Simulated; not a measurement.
**Rn⁺ in [Hg] 6p5: an all-electron calculation**

Wanted: eigenvalues, radial structure and energy terms of the radon ion Rn+.

Method: scalar-relativistic Kohn-Sham, PBE, spin-polarised, spherical densities, finite nucleus; open shells are filled with parallel spins first. Code: a radial shooting solver on a logarithmic mesh, Libxc functionals.

## 1. The atom as given

```
element            : radon (Z = 86)
charge             : +1
electrons          : 85
configuration      : [Hg] 6p5
nuclear rms radius : 5.6915 fm
```

The outer shells:

Rn⁺
```
[Hg] core
6p [↑↓][↑↓][↑ ]
```

In the logs a row gives level, spin channel, occupation and eigenvalue; Etot, Ekin, Encl (electron-nucleus), Eh (Hartree) and Exc are energies, all in hartree; err is the last residual, it the number of iterations.

## 2. The calculation

Input:

```text
Z 86
configuration [Hg] 6p5 7s0 5f0
relativity scalar-relativistic
functional pbe,pbe
spin polarised
nucleus finite rms 5.6915 fm
c 137.035999084
```

The run is started by

```sh
$ python run_ks.py task.json out
```

This one command runs every case of the session in turn.

The log of the run:

```text
1s      1   1.0000       -3622.06334566
2s      1   1.0000        -659.92239589
2p      1   3.0000        -559.88941018
3s      1   1.0000        -162.11571310
3p      1   3.0000        -133.81376112
3d      1   5.0000        -106.63137439
4s      1   1.0000         -38.91045908
4p      1   3.0000         -29.63936050
4d      1   5.0000         -19.43358931
4f      1   7.0000          -8.31059033
5s      1   1.0000          -7.74897458
5p      1   3.0000          -5.04275654
5d      1   5.0000          -2.04666258
6s      1   1.0000          -1.14000260
6p      1   3.0000          -0.59743175
7s      1   0.0000          -0.21331691
5f      1   0.0000          -0.03500752
1s      2   1.0000       -3622.06252169
2s      2   1.0000        -659.92204856
2p      2   3.0000        -559.88880361
3s      2   1.0000        -162.11521823
3p      2   3.0000        -133.81320067
3d      2   5.0000        -106.63085174
4s      2   1.0000         -38.90962498
4p      2   3.0000         -29.63847721
4d      2   5.0000         -19.43259817
4f      2   7.0000          -8.30949255
5s      2   1.0000          -7.74661825
5p      2   3.0000          -5.04051030
5d      2   5.0000          -2.04215038
6s      2   1.0000          -1.11843300
6p      2   2.0000          -0.57313679
7s      2   0.0000          -0.20542253
5f      2   0.0000          -0.03427575
Etot -23546.958233620684
Ekin 26981.324455318798
Encl -59031.23933433419
Eh 8922.103567047241
Exc -419.1469216525347
err 1.595354140946489e-08
it 14
```

Residual by iteration: 1.3e+01, 6.4e+00, 9.7e-01, 2.3e-01, 3.5e-02, 5.6e-03, 2.7e-03, 6.9e-04, 4.2e-05, 2.1e-05, 2.5e-06, 6.7e-08, 1.6e-08, 1.6e-08.

## 3. Radial structure

Radial moments (bohr):

```
  level  occupation  energy (eV)      <r>  outermost maximum (interpolated)  90 % within  nodes
  1s up           1       -98561  0.01504                           0.00913       0.0277      0
1s down           1       -98561  0.01504                           0.00913       0.0277      0
  2s up           1     -17957.4  0.06326                            0.0534       0.0985      1
2s down           1     -17957.4  0.06326                            0.0534       0.0985      1
  2p up           3     -15235.4  0.05800                            0.0449       0.0947      0
2p down           3     -15235.4  0.05800                            0.0449       0.0947      0
  3s up           1      -4411.4   0.1632                             0.151        0.239      2
3s down           1      -4411.4   0.1632                             0.151        0.239      2
  3p up           3      -3641.3   0.1660                             0.152        0.248      1
3p down           3      -3641.2   0.1660                             0.152        0.248      1
  3d up           5      -2901.6   0.1506                             0.124        0.233      0
3d down           5      -2901.6   0.1506                             0.124        0.233      0
  4s up           1      -1058.8   0.3567                             0.337        0.510      3
4s down           1      -1058.8   0.3567                             0.337        0.510      3
  4p up           3      -806.53   0.3816                             0.358        0.552      2
4p down           3      -806.50   0.3816                             0.358        0.552      2
  4d up           5      -528.81   0.3987                             0.362        0.592      1
4d down           5      -528.79   0.3987                             0.362        0.592      1
  4f up           7      -226.14   0.4071                             0.321        0.639      0
4f down           7      -226.11   0.4071                             0.321        0.639      0
  5s up           1      -210.86   0.7690                             0.720         1.09      4
5s down           1      -210.80   0.7690                             0.720         1.09      4
  5p up           3      -137.22   0.8706                             0.801         1.25      3
5p down           3      -137.16   0.8704                             0.801         1.25      3
  5d up           5      -55.693    1.076                             0.935         1.59      2
5d down           5      -55.570    1.074                             0.935         1.59      2
  6s up           1      -31.021    1.839                              1.64         2.64      5
6s down           1      -30.434    1.835                              1.64         2.64      5
  6p up           3      -16.257    2.343                              2.02         3.43      4
6p down           2      -15.596    2.353                              2.02         3.45      4
  7s up           0       -5.805    4.785                              4.29         6.87      6
7s down           0       -5.590    4.856                              4.34         6.98      6
```

The radial density on a logarithmic grid:

```
r (bohr)  4πr²ρ (e/bohr)
0.000684           9.098
 0.00111           18.11
 0.00180           33.98
 0.00293           59.63
 0.00478           92.47
 0.00772           118.1
  0.0126           117.9
  0.0205           108.0
  0.0331           142.9
  0.0539           160.4
  0.0871           130.9
   0.142           153.3
   0.231           91.41
   0.374           101.1
   0.609           36.90
   0.984           22.68
    1.60           7.355
    2.61           2.658
    4.22          0.2479
```

Electron localisation function: r (bohr), ELF and a bar.

```
 0.000582  1.00 ##############################
 0.000949  1.00 ##############################
  0.00153  1.00 ##############################
  0.00250  1.00 ##############################
  0.00404  1.00 ##############################
  0.00658  0.98 ##############################
   0.0107  0.88 ##########################
   0.0173  0.43 #############
   0.0282  0.46 ##############
   0.0459  0.74 ######################
   0.0743  0.39 ############
    0.121  0.65 ####################
    0.195  0.39 ############
    0.318  0.67 ####################
    0.519  0.40 ############
    0.838  0.64 ###################
     1.37  0.38 ###########
     2.22  0.68 ####################
     3.60  0.45 ##############
```

Radial Coulomb (F) and exchange (G) integrals, eV:

```
integral  shells   value
      F0  6p, 6p  10.473
      F2  6p, 6p   5.693
      F0  6p, 6s  11.583
      G1  6p, 6s   7.136
      F0  6p, 5d  12.912
      F2  6p, 5d   4.071
      G1  6p, 5d   1.362
      G3  6p, 5d   1.220
      F0  6p, 7s   6.231
      G1  6p, 7s   0.718
```

X-ray form factor f at sin θ/λ (1/Å): 0.05: 83.84, 0.15: 76.66, 0.25: 68.19, 0.4: 57.61, 0.6: 46.61, 1: 32.33, 1.5: 21.63.

## 4. Results

```
                        quantity                     value
                    total energy       -23546.9582 hartree
exchange-correlation share of it                    1.78 %
                            −T/E                    1.1459
          highest occupied level       6p down, -15.596 eV
    most extended occupied level  6p down, <r> = 2.35 bohr
 radius at density 0.001 e/bohr³                 4.27 bohr
    maxima of the radial density                         4
         ionisation energy, NIST          19.0 (theory) eV
```

The radial density shows 4 maxima for 6 occupied principal shells; where shells overlap, one shows as a shoulder or not at all. Relativity lifts −T/E to 1.146. The top level binds by 15.596 eV, 82 % of the NIST ionisation energy of 19.0 eV; the potential of a semilocal functional falls off too fast, so its top eigenvalue is too shallow. Open shells are spherical and high-spin; term and fine-structure splittings are not resolved. Spin-orbit splitting is averaged out at the scalar-relativistic level.

Timing: the run behind this took 0.46 s on one thread (processor not recorded).
